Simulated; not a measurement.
# SiC: response to strain, part 2 of 2

Aim: deform SiC (equal xx and yy strain of +2 %) and compute stress, forces and field gradients with LAPW, PAW and all-electron datasets made for the crystal.

DFT PBEsol; a database cell (COD). «Crystal datasets» are all-electron PAW datasets made for this crystal. Earlier steps stand in the parts before.

### Step 5. Datasets made for this crystal

Input file input.yaml:

```yaml
crystal:
  lattice:
    - [3.1375181705, 0.0, 0.0]
    - [-1.5687590853, 2.7171704406, 0.0]
    - [0.0, 0.0, 5.048]
  atoms:
    - { symbol: Si, position: [0.3333333333, 0.6666666667, 0.0] }
    - { symbol: Si, position: [0.6666666667, 0.3333333333, 0.5] }
    - { symbol: C, position: [0.3333333333, 0.6666666667, 0.385] }
    - { symbol: C, position: [0.6666666667, 0.3333333333, 0.885] }
kpoints:
  mp_grid: { grid: [15, 15, 8] }
scf:
  occupations: { method: fermi_dirac, width: 0.08 }
hamiltonian:
  xc: pbesol
  pseudopotentials: { kind: all_electron, datasets: crystal }
output:
  forces: true
  stress: true
  eigenvalues: true
  efg: { contact_densities: true }
```

The run is started by

```console
$ dft run input.yaml --threads 1 --pin off --max-ram 6144MiB --backend cpu --events-out ev --progress --plain --runs-dir out
```

The program printed:

```text
hamiltonian.pseudopotentials.datasets: crystal makes datasets for this crystal and solves the spheres of its atoms anew in each pass: cutoff 340.0 eV, the density's 1700.0 eV; for an error of 0.50 meV an atom under PBE, 2.0 meV for the cell; an energy difference from a run of another recipe may be off by several times the error for the cell, under r2SCAN by more, where some 0.1 meV an atom stays at smaller errors; C in spheres of 0.968 Å, 4 of its electrons in bands; Si in spheres of 0.926 Å, 4 of its electrons in bands, 8 on its site; only band paths and densities of states list, in semicore columns, the levels of the semicore shells that are solved separately: 2s of Si, 2p of Si
band count auto-derived: 13 (N_el = 16.0; filled up to band 8; 12 by the electrons, moments and atoms)
Engine: dft
Pseudopotentials: kind: all_electron
Pseudopotential: Si, paw, valence charge 12, recommended cutoff 340 eV (normal), Koelling and Harmon's equation, gaussian nucleus
Pseudopotential: C, paw, valence charge 4, recommended cutoff 340 eV (normal), Koelling and Harmon's equation, gaussian nucleus
Functional definition: PBEsol
  exchange = pbesol_x
  correlation = pbesol_c
Crystal: 4 atoms, lattice volume = 43.035 Å³
Basis set: ecut = 340 eV, 615 PW (Γ), exchange–correlation on 48×48×72 points (8 copies of the dense FFT grid, shifted against one another)
Bands: 13, of which v1, the nominal top of the filled ones, is band 8 counted from 1 (7 counted from 0)
Symmetry: 12 space group operations
Space group: P63mc (ITA 186), of the structure as read, at distance tolerance 3.5e-5 Å
k-points: 135 of 1800 (time reversal used)
Non-local potential: Si, projectors of the file, l = 0: 1, l = 1: 1
Non-local potential: C, projectors of the file, l = 0: 1, l = 1: 1
PAW form: soft (Blöchl's): semilocal exchange-correlation on the pseudo side does not see the compensation charge
PAW one-centre angular grid: Si, 110 points (default); XC on its mesh's 1869 points in the sphere
PAW one-centre angular grid: C, 110 points (default); XC on its mesh's 1959 points in the sphere
Initial density: superposition of atomic densities (neutral atoms: chi_scale 0, normalization atom)
Initial wavefunctions: pseudopotential atomic-orbital guess
Functional: x = pbesol(κ = 0.804, μ = 0.12345679012345678), c = pbesol(β = 0.046)
iter 1 solved again at ethr=6.66e-2 eV; its pass at ethr=1.00e-1 eV (dr2=1.07e1 eV) is discarded
SCF iter   1: F=—  HF=-17825.000397 eV  |F-HF|=—  |Δ(HF+E_count)|=         —  Δρ=1.44e-1  dr2=1.08e1  ethr=6.66e-2  ⟨swp⟩=2.0  Hψ=10964  notcnv=0
preconditioner: auto → none  [insulator: Δε(μ)=4.121 eV  Ē_g=12.940 eV  σ=0.080 eV  W_gap=1.00  n_scr=8 (ndim 8)  ℏωp=22.6 eV  f_vac=0.000  D(μ)=0.00/eV (n_scr^D=0)  ε∞_Penn≈4.1]
iter 2 solved again at ethr=4.01e-3 eV; its pass at ethr=6.66e-2 eV (dr2=6.42e-1 eV) is discarded
SCF iter   2: F=—  HF=-17822.237352 eV  |F-HF|=—  |Δ(HF+E_count)|=    2.76e0  Δρ=4.82e-2  dr2=6.62e-1  ethr=4.01e-3  ⟨swp⟩=3.2  Hψ=8759  notcnv=0  defer=44
SCF iter   3: F=—  HF=-17822.095647 eV  |F-HF|=—  |Δ(HF+E_count)|=   1.42e-1  Δρ=1.62e-2  dr2=6.68e-2  ethr=4.01e-3  ⟨swp⟩=3.1  Hψ=4121  notcnv=0  defer=5
SCF iter   4: F=—  HF=-17822.116508 eV  |F-HF|=—  |Δ(HF+E_count)|=   2.09e-2  Δρ=4.74e-3  dr2=7.43e-3  ethr=4.18e-4  ⟨swp⟩=2.2  Hψ=4549  notcnv=0  defer=27
SCF iter   5: F=—  HF=-17822.119028 eV  |F-HF|=—  |Δ(HF+E_count)|=   2.52e-3  Δρ=7.66e-4  dr2=1.95e-4  ethr=4.65e-5  ⟨swp⟩=3.1  Hψ=3238  notcnv=0  defer=15
SCF iter   6: F=—  HF=-17822.120656 eV  |F-HF|=—  |Δ(HF+E_count)|=   1.63e-3  Δρ=2.63e-4  dr2=1.04e-5  ethr=1.22e-6  ⟨swp⟩=3.1  Hψ=5299  notcnv=0  defer=10
SCF iter   7: F=—  HF=-17822.120662 eV  |F-HF|=—  |Δ(HF+E_count)|=   6.70e-6  Δρ=3.34e-5  dr2=6.20e-8  ethr=6.49e-8  ⟨swp⟩=3.0  Hψ=3252  notcnv=0  defer=3
SCF iter   8: F=-17822.120663 eV  HF=-17822.120663 eV  |F-HF|=5.18e-9  |Δ(HF+E_count)|=   3.55e-7  Δρ=5.59e-6  dr2=1.13e-8  ethr=3.88e-10  ⟨swp⟩=3.1  Hψ=3926  notcnv=0  defer=1
SCF 1 converged in 8 iterations: F = -17822.120656 eV  dr2 = 1.13e-8
  Residual-converged pass: ⟨swp⟩=3.1  Hψ=3420  notcnv=0  max |occ|·‖R‖ = 6.6e-6 eV (tolerance 6.7e-6 eV)  dr2=1.21e-8  dr2_onsite=4.07e-9  max |Δocc| = 2.4e-11
SCF converged after 8 iterations
Free energy (F): -17822.120656 eV
Harris-Foulkes:  -17822.120656 eV  (|F-HF|=5.18e-9)
Internal energy: -17822.120656 eV  (E = F + TS)
E sigma→0 (E₀):  -17822.120656 eV
Entropy (-TS):   -0.000000 eV (-0.000 meV/atom)
Past the cutoff: the bands carry plane waves up to 1.75 times it, of which those up to 1.5 times it add -0.000220 eV an atom, each by itself; the spheres take 0.000135 eV an atom off the energy for waves past 1.75 times it
By the cutoff:   a pressure is off by up to 0.007 GPa (1.2 times the spheres' own share and the shells' term, over an atom's volume, and 0.004 GPa: a bound that held against runs at twice the plane waves)
Past the cutoffs: a stress includes 0.0029 GPa for waves and charges beyond them, in addition to the slope of what the spheres take
In the spheres:  the bands' charges fall short by 2.9e-7 e at most (sound up to 1e-3), those of shells solved beside the bands by 8.1e-8 e (sound up to 5e-4)
Fermi energy:    11.591414 eV
--- Per-component energies (eV) ---
  The terms above E_closure are by the made datasets' own strengths, without shells solved beside the bands.
--- Forces (eV/Å), atoms counted from 1 ---
  atom   1  Si     0.00000000    -0.00000000     0.56239117
  atom   2  Si    -0.00000000     0.00000000     0.56239117
  atom   3  C      0.00000000    -0.00000000    -0.56241057
  atom   4  C     -0.00000000     0.00000000    -0.56241057
  max |Σ_I F_I| component: 3.88e-5 eV/Å
--- Stress (GPa, compression-positive) ---
      -10.231267      -0.000000       0.000000
       -0.000000     -10.231267       0.000000
        0.000000       0.000000      -4.342191
  P = ⅓ Tr σ = -8.2682 GPa (-82.682 kbar)
  It holds what live shells' own plane waves past their cutoff add
--- PAW observables at the nuclei: V_zz in 10²¹ V/m², potentials from the cell's mean, atoms counted from 1 ---
  atom   1  Si V_zz =    +0.962339   η = 0.0000   by run symmetry: allowed
            electrostatic potential = -1359.892438 V   contact ρ = 12766.875960 e/Å³
  atom   2  Si V_zz =    +0.962339   η = 0.0000   by run symmetry: allowed
            electrostatic potential = -1359.892438 V   contact ρ = 12766.875960 e/Å³
  atom   3  C  V_zz =    -0.045491   η = 0.0000   by run symmetry: allowed
            electrostatic potential = -416.860318 V   contact ρ = 860.009610 e/Å³
  atom   4  C  V_zz =    -0.045491   η = 0.0000   by run symmetry: allowed
            electrostatic potential = -416.860318 V   contact ρ = 860.009610 e/Å³
--- Band table (eV; the first three rows and the last of 135) ---
  k-point 0: bands = ["-4.9685", "-1.4149", "1.9559", "8.8080", "8.8080", "10.1738", "10.1738", "10.5275", "14.3766", "16.2226", "16.5096"]
  k-point 1: bands = ["-4.8920", "-1.7426", "2.4078", "8.8522", "8.8522", "10.0928", "10.1125", "10.1125", "14.4510", "16.5042", "16.5355"]
  k-point 2: bands = ["-4.6638", "-2.4223", "3.4557", "8.9811", "8.9811", "9.0222", "9.9427", "9.9427", "14.6727", "16.6377", "16.6377"]
  k-point 134: bands = ["-0.3322", "-0.3322", "2.5690", "2.5690", "4.7593", "4.7593", "8.8047", "8.8047", "15.1825", "15.1825", "16.3818"]
```

Wall time 25 s (1 thread of Arm Neoverse V2, shared host); peak memory 0.73 GiB.

Read from it: pressure -8.27 GPa; gap on the k mesh 2.21 eV; largest force 0.562 eV/Å; Vzz Si1 0.96 (η = 0.00), C3 -0.05 (η = 0.00) (10²¹ V/m²).

### Step 6. Side by side

Stress (GPa, compression positive):

| method | xx | yy | zz | yz | xz | xy |
| --- | --- | --- | --- | --- | --- | --- |
| LAPW | -10.22 | -10.22 | -4.34 | 0.00 | 0.00 | 0.00 |
| PAW | -10.20 | -10.20 | -4.32 | 0.00 | 0.00 | 0.00 |
| crystal datasets | -10.23 | -10.23 | -4.34 | 0.00 | 0.00 | 0.00 |

Forces (eV/Å):

| atom | LAPW x | LAPW y | LAPW z | PAW x | PAW y | PAW z | crystal datasets x | crystal datasets y | crystal datasets z |
| --- | --- | --- | --- | --- | --- | --- | --- | --- | --- |
| Si1 | 0.000 | 0.000 | 0.562 | 0.000 | 0.000 | 0.563 | 0.000 | 0.000 | 0.562 |
| Si2 | 0.000 | 0.000 | 0.562 | 0.000 | 0.000 | 0.563 | 0.000 | 0.000 | 0.562 |
| C3 | 0.000 | 0.000 | -0.562 | 0.000 | 0.000 | -0.563 | 0.000 | 0.000 | -0.562 |
| C4 | 0.000 | 0.000 | -0.562 | 0.000 | 0.000 | -0.563 | 0.000 | 0.000 | -0.562 |

```
          method  pressure (GPa)  gap on the k mesh (eV)  largest force (eV/Å)  Vzz Si1 (10²¹ V/m²)  Vzz C3 (10²¹ V/m²)  SCF cycles, all passes
            LAPW           -8.26                    2.21                 0.562                    –                   –                       8
             PAW           -8.24                    2.21                 0.563                 0.99               -0.06                       6
crystal datasets           -8.27                    2.21                 0.562                 0.96               -0.05                       8
```

### Step 7. What came out

This closing draws on all 2 parts.

| quantity | value |
| --- | --- |
| pressure | LAPW -8.26, PAW -8.24, crystal datasets -8.27 GPa |
| largest shear or deviatoric stress (LAPW) | 3.93 GPa |

In words: The largest part of the stress beyond the pressure is 3.93 GPa in size, in the zz component; the atoms are carried along and not relaxed. No run of the undeformed cell stands beside it, so the pressure holds what the given cell had before the change. PAW: stress within 0.03 GPa of LAPW, forces within 1 meV/Å. Crystal datasets: stress within 0.01 GPa of LAPW, forces within 1 meV/Å.
